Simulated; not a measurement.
# Dy3Hf: from a guess to a relaxed structure, part 2 of 3

Aim: relax a trial structure of Dy3Hf and see where it ends.

DFT PBE, scalar-relativistic, plane waves, PAW; 4f electrons in the core of a trivalent norm-conserving potential. The steps go on from the part before.

**3. Rough relaxation on the coarse mesh**

Contents of input.yaml:

```yaml
crystal:
  lattice:
    - [0.0, 3.5841784, 3.5841784]
    - [3.5841784, 0.0, 3.5841784]
    - [3.5841784, 3.5841784, 0.0]
  atoms:
    - { symbol: Dy, position: [0.25, 0.25, 0.25] }
    - { symbol: Dy, position: [0.75, 0.75, 0.75] }
    - { symbol: Dy, position: [0.5, 0.5, 0.5] }
    - { symbol: Hf, position: [0.0, 0.0, 0.0] }
basis:
  ecutwfc: 630
kpoints:
  mp_grid: { grid: [4, 4, 4] }
hamiltonian:
  xc: pbe
  pseudopotentials:
    kind: paw
    paw: { Dy: "pseudopotentials/pbe/nc/lanthanide_3plus/Dy.nc.paw" }
scf:
  occupations: { method: gaussian, width: 0.1 }
  lower_state_search: "off"
output:
  forces: true
  stress: true
  eigenvalues: true
relax:
  adjacent_minimum: "off"
  f_tol: 0.04
  max_steps: 70
  cell: { stress_tol: 0.4 }
```

On the command line:

```bash
dft run input.yaml --threads 1 --pin off --max-ram 2560MiB --backend cpu --events-out ev --progress --plain --runs-dir out
```

Standard output:

```text
Warning: RAYON_NUM_THREADS=1 ignored (pool sized by the plan → 1); use --threads N
Dy: read from a norm-conserving record beside PAW files; such a site has no one-centre terms, and under a hybrid no exact exchange with its core (scaled_semilocal), whatever hamiltonian.pseudopotentials.frozen_core_exchange says
Engine: dft, x86_64-unknown-linux-gnu
Pseudopotentials: kind: paw
Pseudopotential: Dy, nc, valence charge 11, recommended cutoff 625.861884 eV (normal), <dir>
Pseudopotential: Hf, paw, valence charge 26, recommended cutoff 420 eV (normal), Hf.paw
Functional definition: PBE
  parameter kappa = 0.804
  parameter beta = 0.06672455060314922
  exchange = pbe_x(kappa = kappa, mu = beta*pi^2/3)
  correlation = pbe_c(beta = beta)
Crystal: 4 atoms, lattice volume = 92.087 Å³
Basis set: ecut = 630 eV, 3287 PW (Γ), exchange–correlation on 90×90×90 points (8 copies of the dense FFT grid, shifted against one another)
Bands: 36, of which v1, the nominal top of the filled ones, is band 30 counted from 1 (29 counted from 0)
Symmetry: 48 space group operations
Space group: Fm-3m (ITA 225), of the structure as read, at distance tolerance 4.5e-5 Å
k-points: 8 of 64
Non-local potential: Dy, projectors of the file, l = 0: 2, l = 1: 2, l = 2: 2, l = 3: 1
Non-local potential: Hf, projectors of the file, l = 0: 3, l = 1: 2, l = 2: 2, l = 3: 3
PAW form: soft (Blöchl's): semilocal exchange-correlation on the pseudo side does not see the compensation charge
PAW one-centre angular grid: Hf, 590 points (default); XC on 64 Gauss nodes
Initial density: superposition of atomic densities (chi_scale 0.1, normalization cell, long waves kept (reshape's long-wave potential 0.00 eV rms))
Initial wavefunctions: pseudopotential atomic-orbital guess
Functional: x = pbe(κ = 0.804, μ = 0.2195149727645171), c = pbe(β = 0.06672455060314922)
SCF iter   1: F=—  HF=-19263.372242 eV  |F-HF|=—  |Δ(HF+E_count)|=         —  Δρ=2.91e-2  dr2=1.80e0  ethr=3.10e-3  ⟨swp⟩=6.6  Hψ=1248  notcnv=0
preconditioner: auto → Resta (q_TF=auto, 2.533 Å⁻¹)  ε∞=4.5  [insulator: Δε(μ)=0.113 eV  Ē_g=13.965 eV  σ=0.100 eV  W_gap=0.57  n_scr=26 (ndim 8)  ℏωp=26.0 eV  f_vac=0.000  D(μ)=4.10/eV (n_scr^D=26)  ε∞_Penn≈4.5]
SCF iter   2: F=—  HF=-19263.044435 eV  |F-HF|=—  |Δ(HF+E_count)|=   3.28e-1  Δρ=1.09e-2  dr2=2.20e-1  ethr=3.05e-3  ⟨swp⟩=3.8  Hψ=556  notcnv=0  defer=6
SCF iter   3: F=—  HF=-19262.992561 eV  |F-HF|=—  |Δ(HF+E_count)|=   5.19e-2  Δρ=6.64e-3  dr2=5.20e-2  ethr=3.74e-4  ⟨swp⟩=3.0  Hψ=578  notcnv=0  defer=5
SCF iter   4: F=—  HF=-19262.982125 eV  |F-HF|=—  |Δ(HF+E_count)|=   1.04e-2  Δρ=2.70e-3  dr2=7.30e-3  ethr=8.82e-5  ⟨swp⟩=3.0  Hψ=581  notcnv=0  defer=5
SCF iter   5: F=—  HF=-19262.981945 eV  |F-HF|=—  |Δ(HF+E_count)|=   1.80e-4  Δρ=8.91e-4  dr2=8.96e-4  ethr=1.24e-5  ⟨swp⟩=2.0  Hψ=456  notcnv=0  defer=5
SCF iter   6: F=—  HF=-19262.981623 eV  |F-HF|=—  |Δ(HF+E_count)|=   3.22e-4  Δρ=2.52e-4  dr2=1.14e-4  ethr=1.52e-6  ⟨swp⟩=2.4  Hψ=538  notcnv=0  defer=5
SCF iter   7: F=—  HF=-19262.981615 eV  |F-HF|=—  |Δ(HF+E_count)|=   7.66e-6  Δρ=9.63e-5  dr2=2.60e-5  ethr=1.94e-7  ⟨swp⟩=2.8  Hψ=567  notcnv=0  defer=5
SCF iter   8: F=—  HF=-19262.981690 eV  |F-HF|=—  |Δ(HF+E_count)|=   7.47e-5  Δρ=3.02e-5  dr2=1.91e-6  ethr=4.41e-8  ⟨swp⟩=2.9  Hψ=384  notcnv=0  defer=5
SCF iter   9: F=—  HF=-19262.981690 eV  |F-HF|=—  |Δ(HF+E_count)|=   3.08e-7  Δρ=1.10e-5  dr2=1.01e-7  ethr=1.69e-10  ⟨swp⟩=12.2  Hψ=1914  notcnv=0
SCF iter  10: F=-19262.981690 eV  HF=-19262.981690 eV  |F-HF|=7.49e-9  |Δ(HF+E_count)|=   1.92e-8  Δρ=1.69e-6  dr2=8.11e-9  ethr=1.69e-10  ⟨swp⟩=5.9  Hψ=1069  notcnv=0
SCF 1 converged in 10 iterations: F = -19262.981690 eV  dr2 = 8.11e-9
relax step   1: F+E_penalty+E_count = -19262.98168974 eV  Δ(F+E_penalty+E_count) = +0.000e0 eV  max|allowed force component| = 7.517e-18 eV/Å  Δτ_max = 0.0000 Å  P = +14.279 GPa  Ω = 92.087 Å³  (10 SCF iters, dr2 threshold 1.00e-7 eV, accepted)
Crystal: 4 atoms, lattice volume = 106.222 Å³
Basis set: ecut = 630 eV, 3839 PW (Γ), exchange–correlation on 90×90×90 points (8 copies of the dense FFT grid, shifted against one another)
Initial density: handed on by an earlier stage of this run
Initial wavefunctions: those handed on with the density
iter 1 solved again at ethr=4.73e-5 eV; its pass at ethr=3.10e-3 eV (dr2=2.79e-2 eV) is discarded
SCF iter   1: F=—  HF=-19263.691185 eV  |F-HF|=—  |Δ(HF+E_count)|=         —  Δρ=4.84e-3  dr2=2.82e-2  ethr=4.73e-5  ⟨swp⟩=2.5  Hψ=2291  notcnv=0
preconditioner: auto → Kerker (q_TF=auto, 2.474 Å⁻¹)  [metal: Δε(μ)=0.081 eV  Ē_g=14.490 eV  σ=0.100 eV  W_gap=0.38  n_scr=26 (ndim 8)  ℏωp=24.2 eV  f_vac=0.000  D(μ)=10.12/eV (n_scr^D=136)]
SCF iter   2: F=—  HF=-19263.686295 eV  |F-HF|=—  |Δ(HF+E_count)|=   4.89e-3  Δρ=2.49e-3  dr2=3.99e-3  ethr=4.73e-5  ⟨swp⟩=2.1  Hψ=415  notcnv=0
SCF iter   3: F=—  HF=-19263.685632 eV  |F-HF|=—  |Δ(HF+E_count)|=   6.63e-4  Δρ=1.16e-3  dr2=1.00e-3  ethr=6.76e-6  ⟨swp⟩=2.5  Hψ=589  notcnv=0
SCF iter   4: F=—  HF=-19263.685655 eV  |F-HF|=—  |Δ(HF+E_count)|=   2.30e-5  Δρ=4.06e-4  dr2=1.31e-4  ethr=1.70e-6  ⟨swp⟩=2.6  Hψ=555  notcnv=0
SCF iter   5: F=—  HF=-19263.685767 eV  |F-HF|=—  |Δ(HF+E_count)|=   1.12e-4  Δρ=9.73e-5  dr2=1.02e-5  ethr=2.22e-7  ⟨swp⟩=2.8  Hψ=537  notcnv=0
SCF iter   6: F=—  HF=-19263.685763 eV  |F-HF|=—  |Δ(HF+E_count)|=   4.40e-6  Δρ=3.13e-5  dr2=1.41e-6  ethr=1.72e-8  ⟨swp⟩=3.4  Hψ=625  notcnv=0
SCF iter   7: F=-19263.685763 eV  HF=-19263.685763 eV  |F-HF|=2.07e-8  |Δ(HF+E_count)|=   2.93e-8  Δρ=8.62e-6  dr2=7.67e-8  ethr=6.78e-10  ⟨swp⟩=11.6  Hψ=1672  notcnv=0
SCF 2 converged in 7 iterations: F = -19263.685763 eV  dr2 = 7.67e-8
relax step   2: F+E_penalty+E_count = -19263.68576282 eV  Δ(F+E_penalty+E_count) = -7.041e-1 eV  max|allowed force component| = 2.139e-17 eV/Å  Δτ_max = 0.0000 Å  P = +3.189 GPa  Ω = 106.222 Å³  energy of the carried Pulay correction = -8.807e-3 eV  (7 SCF iters, dr2 threshold 4.00e-7 eV, accepted)
Crystal: 4 atoms, lattice volume = 111.119 Å³
Basis set: ecut = 630 eV, 3943 PW (Γ), exchange–correlation on 90×90×90 points (8 copies of the dense FFT grid, shifted against one another)
iter 1 solved again at ethr=4.56e-6 eV; its pass at ethr=3.10e-3 eV (dr2=2.69e-3 eV) is discarded
SCF iter   1: F=—  HF=-19263.739617 eV  |F-HF|=—  |Δ(HF+E_count)|=         —  Δρ=1.34e-3  dr2=2.24e-3  ethr=4.56e-6  ⟨swp⟩=4.2  Hψ=2096  notcnv=0
preconditioner: auto → Kerker (q_TF=auto, 2.455 Å⁻¹)  [metal: Δε(μ)=0.098 eV  Ē_g=14.451 eV  σ=0.100 eV  W_gap=0.47  n_scr=26 (ndim 8)  ℏωp=23.6 eV  f_vac=0.000  D(μ)=9.93/eV (n_scr^D=112)]
SCF iter   2: F=—  HF=-19263.739374 eV  |F-HF|=—  |Δ(HF+E_count)|=   2.43e-4  Δρ=7.20e-4  dr2=3.33e-4  ethr=3.80e-6  ⟨swp⟩=2.2  Hψ=406  notcnv=0
SCF iter   3: F=—  HF=-19263.739447 eV  |F-HF|=—  |Δ(HF+E_count)|=   7.31e-5  Δρ=3.88e-4  dr2=1.25e-4  ethr=5.65e-7  ⟨swp⟩=2.2  Hψ=403  notcnv=0
SCF iter   4: F=—  HF=-19263.739457 eV  |F-HF|=—  |Δ(HF+E_count)|=   1.05e-5  Δρ=1.28e-4  dr2=1.75e-5  ethr=2.12e-7  ⟨swp⟩=2.1  Hψ=531  notcnv=0
SCF iter   5: F=—  HF=-19263.739453 eV  |F-HF|=—  |Δ(HF+E_count)|=   4.29e-6  Δρ=3.30e-5  dr2=1.59e-6  ethr=2.97e-8  ⟨swp⟩=2.9  Hψ=572  notcnv=0
SCF iter   6: F=-19263.739452 eV  HF=-19263.739453 eV  |F-HF|=1.43e-7  |Δ(HF+E_count)|=   3.33e-7  Δρ=9.21e-6  dr2=1.37e-7  ethr=6.78e-10  ⟨swp⟩=12.6  Hψ=1639  notcnv=0
SCF 3 converged in 6 iterations: F = -19263.739452 eV  dr2 = 1.37e-7
relax step   3: F+E_penalty+E_count = -19263.73945248 eV  Δ(F+E_penalty+E_count) = -5.369e-2 eV  max|allowed force component| = 3.585e-17 eV/Å  Δτ_max = 0.0000 Å  P = +0.546 GPa  Ω = 111.119 Å³  energy of the carried Pulay correction = -1.157e-2 eV  (6 SCF iters, dr2 threshold 4.00e-7 eV, accepted)
Crystal: 4 atoms, lattice volume = 112.188 Å³
Basis set: ecut = 630 eV, 4015 PW (Γ), exchange–correlation on 90×90×90 points (8 copies of the dense FFT grid, shifted against one another)
iter 1 solved again at ethr=2.01e-7 eV; its pass at ethr=3.10e-3 eV (dr2=1.19e-4 eV) is discarded
SCF iter   1: F=—  HF=-19263.740689 eV  |F-HF|=—  |Δ(HF+E_count)|=         —  Δρ=2.58e-4  dr2=1.01e-4  ethr=2.01e-7  ⟨swp⟩=4.6  Hψ=1922  notcnv=0
preconditioner: auto → Kerker (q_TF=auto, 2.451 Å⁻¹)  [metal: Δε(μ)=0.082 eV  Ē_g=14.443 eV  σ=0.100 eV  W_gap=0.40  n_scr=26 (ndim 8)  ℏωp=23.5 eV  f_vac=0.000  D(μ)=9.73/eV (n_scr^D=112)]
SCF iter   2: F=—  HF=-19263.740679 eV  |F-HF|=—  |Δ(HF+E_count)|=   1.05e-5  Δρ=1.31e-4  dr2=1.15e-5  ethr=1.72e-7  ⟨swp⟩=3.1  Hψ=568  notcnv=0
SCF iter   3: F=—  HF=-19263.740678 eV  |F-HF|=—  |Δ(HF+E_count)|=   5.48e-7  Δρ=7.16e-5  dr2=4.34e-6  ethr=1.95e-8  ⟨swp⟩=2.0  Hψ=403  notcnv=0
SCF iter   4: F=—  HF=-19263.740678 eV  |F-HF|=—  |Δ(HF+E_count)|=   1.23e-7  Δρ=2.55e-5  dr2=7.48e-7  ethr=7.35e-9  ⟨swp⟩=2.5  Hψ=544  notcnv=0
SCF iter   5: F=-19263.740678 eV  HF=-19263.740678 eV  |F-HF|=2.61e-8  |Δ(HF+E_count)|=   9.13e-8  Δρ=6.91e-6  dr2=6.42e-8  ethr=6.78e-10  ⟨swp⟩=10.4  Hψ=1402  notcnv=0
SCF 4 converged in 5 iterations: F = -19263.740678 eV  dr2 = 6.42e-8
relax step   4: F+E_penalty+E_count = -19263.74067825 eV  Δ(F+E_penalty+E_count) = -1.226e-3 eV  max|allowed force component| = 1.503e-17 eV/Å  Δτ_max = 0.0000 Å  P = -0.001 GPa  Ω = 112.188 Å³  energy of the carried Pulay correction = -1.216e-2 eV  (5 SCF iters, dr2 threshold 4.00e-7 eV, accepted)
Initial wavefunctions: pseudopotential atomic-orbital guess (no wavefunctions were taken with the density)
iter 1 solved again at ethr=2.41e-7 eV; its pass at ethr=3.10e-3 eV (dr2=1.42e-4 eV) is discarded
SCF iter   1: F=—  HF=-19263.785375 eV  |F-HF|=—  |Δ(HF+E_count)|=         —  Δρ=9.69e-4  dr2=9.72e-5  ethr=2.41e-7  ⟨swp⟩=5.5  Hψ=2219  notcnv=0
preconditioner: auto → Kerker (q_TF=auto, 2.451 Å⁻¹)  [metal: Δε(μ)=0.080 eV  Ē_g=14.441 eV  σ=0.100 eV  W_gap=0.40  n_scr=26 (ndim 8)  ℏωp=23.5 eV  f_vac=0.000  D(μ)=9.70/eV (n_scr^D=112)]
SCF iter   2: F=—  HF=-19263.785517 eV  |F-HF|=—  |Δ(HF+E_count)|=   1.42e-4  Δρ=5.07e-4  dr2=2.65e-5  ethr=1.65e-7  ⟨swp⟩=2.0  Hψ=433  notcnv=0
SCF iter   3: F=—  HF=-19263.785564 eV  |F-HF|=—  |Δ(HF+E_count)|=   4.71e-5  Δρ=1.76e-5  dr2=4.22e-7  ethr=4.50e-8  ⟨swp⟩=2.2  Hψ=528  notcnv=0
SCF iter   4: F=—  HF=-19263.785463 eV  |F-HF|=—  |Δ(HF+E_count)|=   1.01e-4  Δρ=9.53e-6  dr2=7.45e-8  ethr=7.15e-10  ⟨swp⟩=3.0  Hψ=589  notcnv=0
SCF iter   5: F=—  HF=-19263.785463 eV  |F-HF|=—  |Δ(HF+E_count)|=   2.10e-9  Δρ=4.16e-6  dr2=8.13e-9  ethr=1.26e-10  ⟨swp⟩=3.9  Hψ=646  notcnv=0
SCF iter   6: F=-19263.785463 eV  HF=-19263.785463 eV  |F-HF|=1.02e-10  |Δ(HF+E_count)|=   4.94e-9  Δρ=9.18e-7  dr2=7.03e-10  ethr=4.34e-12  ⟨swp⟩=11.2  Hψ=1517  notcnv=0
SCF 5 converged in 6 iterations: F = -19263.785463 eV  dr2 = 7.03e-10
relax step   5: F+E_penalty+E_count = -19263.78546341 eV  Δ(F+E_penalty+E_count) = -4.479e-2 eV  max|allowed force component| = 2.544e-17 eV/Å  Δτ_max = 0.0000 Å  P = +0.617 GPa  Ω = 112.188 Å³  stress off target by 6.17e-1 GPa  SCF on the basis re-selected at this cell (its energy is not comparable with the rows above)  (6 SCF iters)
basis re-selected at this cell: Δ(F+E_penalty+E_count) = -4.479e-2 eV, ΔP = +0.618 GPa vs the last step (what re-selecting the basis moved, of the pressure what is left beyond the Pulay correction that the steps carried, after the strain that the cell walked since its last selection, with what the two solves' SCF thresholds leave and, on support functions, any second-order correction that the steps lacked; it is no measure of the basis error at this ecutwfc). This SCF's stress stands 6.17e-1 GPa from its target on what of the cell is left free (relax.cell.stress_tol is 4.00e-1 GPa) and its largest allowed force component is 2.54e-17 eV/Å (relax.f_tol is 4.00e-2 eV/Å): not within both, so this SCF does not close the relaxation
Crystal: 4 atoms, lattice volume = 113.408 Å³
iter 1 solved again at ethr=2.46e-7 eV; its pass at ethr=3.10e-3 eV (dr2=1.45e-4 eV) is discarded
SCF iter   1: F=—  HF=-19263.787328 eV  |F-HF|=—  |Δ(HF+E_count)|=         —  Δρ=2.80e-4  dr2=1.29e-4  ethr=2.46e-7  ⟨swp⟩=4.8  Hψ=2007  notcnv=0
preconditioner: auto → Kerker (q_TF=auto, 2.447 Å⁻¹)  [metal: Δε(μ)=0.063 eV  Ē_g=8.077 eV  σ=0.100 eV  W_gap=0.32  n_scr=26 (ndim 8)  ℏωp=18.1 eV  f_vac=0.000  D(μ)=9.57/eV (n_scr^D=112)]
SCF iter   2: F=—  HF=-19263.787312 eV  |F-HF|=—  |Δ(HF+E_count)|=   1.53e-5  Δρ=1.37e-4  dr2=1.31e-5  ethr=2.19e-7  ⟨swp⟩=3.5  Hψ=591  notcnv=0
SCF iter   3: F=—  HF=-19263.787311 eV  |F-HF|=—  |Δ(HF+E_count)|=   1.37e-6  Δρ=7.81e-5  dr2=5.10e-6  ethr=2.21e-8  ⟨swp⟩=2.0  Hψ=396  notcnv=0
SCF iter   4: F=—  HF=-19263.787311 eV  |F-HF|=—  |Δ(HF+E_count)|=   1.79e-7  Δρ=2.67e-5  dr2=8.16e-7  ethr=8.65e-9  ⟨swp⟩=2.9  Hψ=561  notcnv=0
SCF iter   5: F=-19263.787311 eV  HF=-19263.787311 eV  |F-HF|=3.13e-8  |Δ(HF+E_count)|=   1.01e-7  Δρ=7.20e-6  dr2=7.09e-8  ethr=6.78e-10  ⟨swp⟩=10.6  Hψ=1386  notcnv=0
SCF 6 converged in 5 iterations: F = -19263.787311 eV  dr2 = 7.09e-8
relax step   6: F+E_penalty+E_count = -19263.78731091 eV  Δ(F+E_penalty+E_count) = -1.847e-3 eV  max|allowed force component| = 1.561e-17 eV/Å  Δτ_max = 0.0000 Å  P = +0.057 GPa  Ω = 113.408 Å³  energy of the carried Pulay correction = -7.103e-4 eV  (5 SCF iters, dr2 threshold 4.00e-7 eV, accepted)
iter 1 solved again at ethr=3.13e-8 eV; its pass at ethr=3.10e-3 eV (dr2=1.85e-5 eV) is discarded
SCF iter   1: F=—  HF=-19263.788161 eV  |F-HF|=—  |Δ(HF+E_count)|=         —  Δρ=2.98e-5  dr2=1.34e-7  ethr=3.13e-8  ⟨swp⟩=6.8  Hψ=2501  notcnv=0
preconditioner: auto → Kerker (q_TF=auto, 2.447 Å⁻¹)  [metal: Δε(μ)=0.061 eV  Ē_g=8.070 eV  σ=0.100 eV  W_gap=0.31  n_scr=26 (ndim 8)  ℏωp=18.1 eV  f_vac=0.000  D(μ)=9.55/eV (n_scr^D=112)]
SCF iter   2: F=—  HF=-19263.788057 eV  |F-HF|=—  |Δ(HF+E_count)|=   1.04e-4  Δρ=1.60e-5  dr2=4.86e-8  ethr=2.26e-10  ⟨swp⟩=3.5  Hψ=667  notcnv=0
SCF iter   3: F=—  HF=-19263.788057 eV  |F-HF|=—  |Δ(HF+E_count)|=   7.97e-8  Δρ=2.98e-6  dr2=2.13e-8  ethr=8.23e-11  ⟨swp⟩=3.0  Hψ=571  notcnv=0
SCF iter   4: F=-19263.788057 eV  HF=-19263.788057 eV  |F-HF|=4.37e-10  |Δ(HF+E_count)|=   6.42e-9  Δρ=1.57e-6  dr2=1.62e-9  ethr=4.34e-12  ⟨swp⟩=9.9  Hψ=1615  notcnv=0
SCF 7 converged in 4 iterations: F = -19263.788057 eV  dr2 = 1.62e-9
relax step   7: F+E_penalty+E_count = -19263.78805714 eV  Δ(F+E_penalty+E_count) = -7.462e-4 eV  max|allowed force component| = 1.966e-17 eV/Å  Δτ_max = 0.0000 Å  P = +0.060 GPa  Ω = 113.408 Å³  stress off target by 6.00e-2 GPa  SCF on the basis re-selected at this cell (its energy is not comparable with the rows above)  (4 SCF iters)
basis re-selected at this cell: Δ(F+E_penalty+E_count) = -7.462e-4 eV, ΔP = +0.003 GPa vs the last step (what re-selecting the basis moved, of the pressure what is left beyond the Pulay correction that the steps carried, after the strain that the cell walked since its last selection, with what the two solves' SCF thresholds leave and, on support functions, any second-order correction that the steps lacked; it is no measure of the basis error at this ecutwfc). This SCF's stress stands 6.00e-2 GPa from its target on what of the cell is left free (relax.cell.stress_tol is 4.00e-1 GPa) and its largest allowed force component is 1.97e-17 eV/Å (relax.f_tol is 4.00e-2 eV/Å): within both
SCF converged after 4 iterations
Free energy (F): -19263.788057 eV
Harris-Foulkes:  -19263.788057 eV  (|F-HF|=4.37e-10)
Internal energy: -19263.740330 eV  (E = F + TS)
E sigma→0 (E₀):  -19263.764194 eV
Entropy (-TS):   -0.047727 eV (-11.932 meV/atom)
Fermi energy:    12.578509 eV
--- Per-component energies (eV) ---
  E_band       = -458.409189
  E_kinetic    = 1288.700096
  E_local      = -8353.259679  (includes V_loc(G=0)·N_el)
  E_nonlocal   = -1173.211253
  E_hartree    = 3611.623774
  E_xc         = -1192.360929
  E_vxc        = -867.497191  (∫ρ·V_xc dr)
  E_paw        = -6926.995059  (= ΣΔE_a)
  E_vpaw       = 1423.611583  (= ΣTr[D̂ρ^β])
  E_aug_tail   = -0.000000  (compensation charges beyond the density's cutoff)
  E_ewald      = -6518.237281
  E_smearing   = -0.047727  (= −TS)
  E_closure    = -0.000000  (closes the sum)
  Σ components = -19263.788057   (vs F -19263.788057, Δ=0.00e0)
--- Forces (eV/Å), atoms counted from 1 ---
  atom   1  Dy    -0.00000000    -0.00000000     0.00000000
  atom   2  Dy     0.00000000     0.00000000    -0.00000000
  atom   3  Dy     0.00000000    -0.00000000    -0.00000000
  atom   4  Hf     0.00000000    -0.00000000     0.00000000
  max |Σ_I F_I| component: 1.39e-17 eV/Å
--- Stress (GPa, compression-positive) ---
        0.059977      -0.000000       0.000000
       -0.000000       0.059977      -0.000000
        0.000000      -0.000000       0.059977
  P = ⅓ Tr σ = 0.0600 GPa (0.600 kbar)
--- Band table (eV; the first three rows and the last of 8) ---
  k-point 0: bands = ["-49.6614", "-34.8352", "-34.5858", "-34.5807", "-18.2948", "-18.2948", "-18.2948", "-10.7774", "-10.7774", "-10.7774", "-10.5054", "-10.5054", "-10.5054", "-10.2274", "-10.2274", "-10.2274", "0.3362", "0.3456", "0.3456", "0.3456", "0.3507", "0.3507", "0.3507", "6.8858", "10.6160", "10.6160", "12.2778", "12.2778", "12.2778", "12.4013", "12.4013", "12.4013", "14.2970", "14.2970", "14.2970", "16.3823"]
  k-point 1: bands = ["-49.6614", "-34.8300", "-34.5885", "-34.5835", "-18.2952", "-18.2952", "-18.2946", "-10.8138", "-10.8138", "-10.8028", "-10.4628", "-10.4628", "-10.4069", "-10.3071", "-10.2320", "-10.2320", "0.3365", "0.3453", "0.3453", "0.3456", "0.3503", "0.3506", "0.3506", "7.5982", "11.0546", "11.0546", "11.3841", "11.6901", "12.2477", "12.2477", "12.4895", "12.4895", "13.8296", "13.8296", "14.9058", "15.3611"]
  k-point 2: bands = ["-49.6613", "-34.8247", "-34.5906", "-34.5870", "-18.2955", "-18.2955", "-18.2943", "-10.8431", "-10.8431", "-10.7943", "-10.4319", "-10.4271", "-10.4271", "-10.2962", "-10.2368", "-10.2368", "0.3367", "0.3450", "0.3450", "0.3457", "0.3497", "0.3504", "0.3504", "9.1502", "9.6006", "11.9228", "11.9228", "12.0467", "12.0467", "12.1004", "12.5236", "12.6765", "12.6765", "12.9444", "12.9444", "16.4125"]
  k-point 7: bands = ["-49.6613", "-34.8211", "-34.5906", "-34.5906", "-18.2965", "-18.2949", "-18.2949", "-10.9271", "-10.8014", "-10.8014", "-10.5219", "-10.3368", "-10.3361", "-10.2781", "-10.2781", "-10.2495", "0.3370", "0.3450", "0.3450", "0.3454", "0.3500", "0.3502", "0.3502", "9.6117", "10.3024", "10.3024", "10.4245", "12.6394", "12.7220", "12.8294", "12.8294", "12.9540", "13.2562", "13.2562", "13.3684", "15.3992"]
--- Relaxed structure (5 steps of the walk, 5 accepted, 2 SCFs on fresh bases) ---
  F+E_penalty+E_count = -19263.78805714 eV   max|allowed force component| = 1.966e-17 eV/Å   (the final SCF, on the basis selected at the relaxed cell)
  cell:  # Å, volume = 113.4079 Å³
    - [-4.1654666368921446e-33, 3.8418271788967364, 3.8418271788967364]
    - [3.8418271788967364, 2.8024546180925743e-34, 3.8418271788967364]
    - [3.8418271788967364, 3.8418271788967364, -4.076297626316472e-34]
  atoms:
    - { symbol: Dy, position: [0.25, 0.25, 0.25] }
    - { symbol: Dy, position: [0.7500000000000002, 0.7500000000000002, 0.7500000000000002] }
    - { symbol: Dy, position: [0.5, 0.5, 0.5] }
    - { symbol: Hf, position: [6.458966380476918e-35, -2.683493679196288e-34, -1.2374244489165905e-34] }
```

Wall time 55 s (1 thread of Intel Xeon at 2.50GHz (Skylake/Cascade Lake), shared host); peak memory 0.44 GiB.

Step by step:

```csv
step,energy from step 1 (eV/cell),largest force component (eV/Å),pressure (GPa),volume (Å³)
1,0.0000,0.0000,14.28,92.09
2,-0.7041,0.0000,3.19,106.22
3,-0.7578,0.0000,0.55,111.12
4,-0.7590,0.0000,0.00,112.19
5,-0.8038,0.0000,0.62,112.19
6,-0.8056,0.0000,0.06,113.41
7,-0.8064,0.0000,0.06,113.41
```

Step 1 is the start. Steps 5, 7 each repeat the geometry before them on a plane-wave basis chosen anew, so the energy can jump there without any move.

Lengths and angles in the start's conventional setting:

|  | before | after | change |
| --- | --- | --- | --- |
| a (Å) | 7.168 | 7.684 | +7.2 % |
| b (Å) | 7.168 | 7.684 | +7.2 % |
| c (Å) | 7.168 | 7.684 | +7.2 % |
| volume (Å³/atom) | 23.02 | 28.35 | +23.2 % |
| shortest distance (Å) | 3.104 | 3.327 | +7.2 % |
| space group (0.01 Å) | Fm-3m | Fm-3m | same |

Forces and stress were held to the start's 48 operations: a distortion of lower symmetry was not tested.

(Part 2 of 3 ends here.)
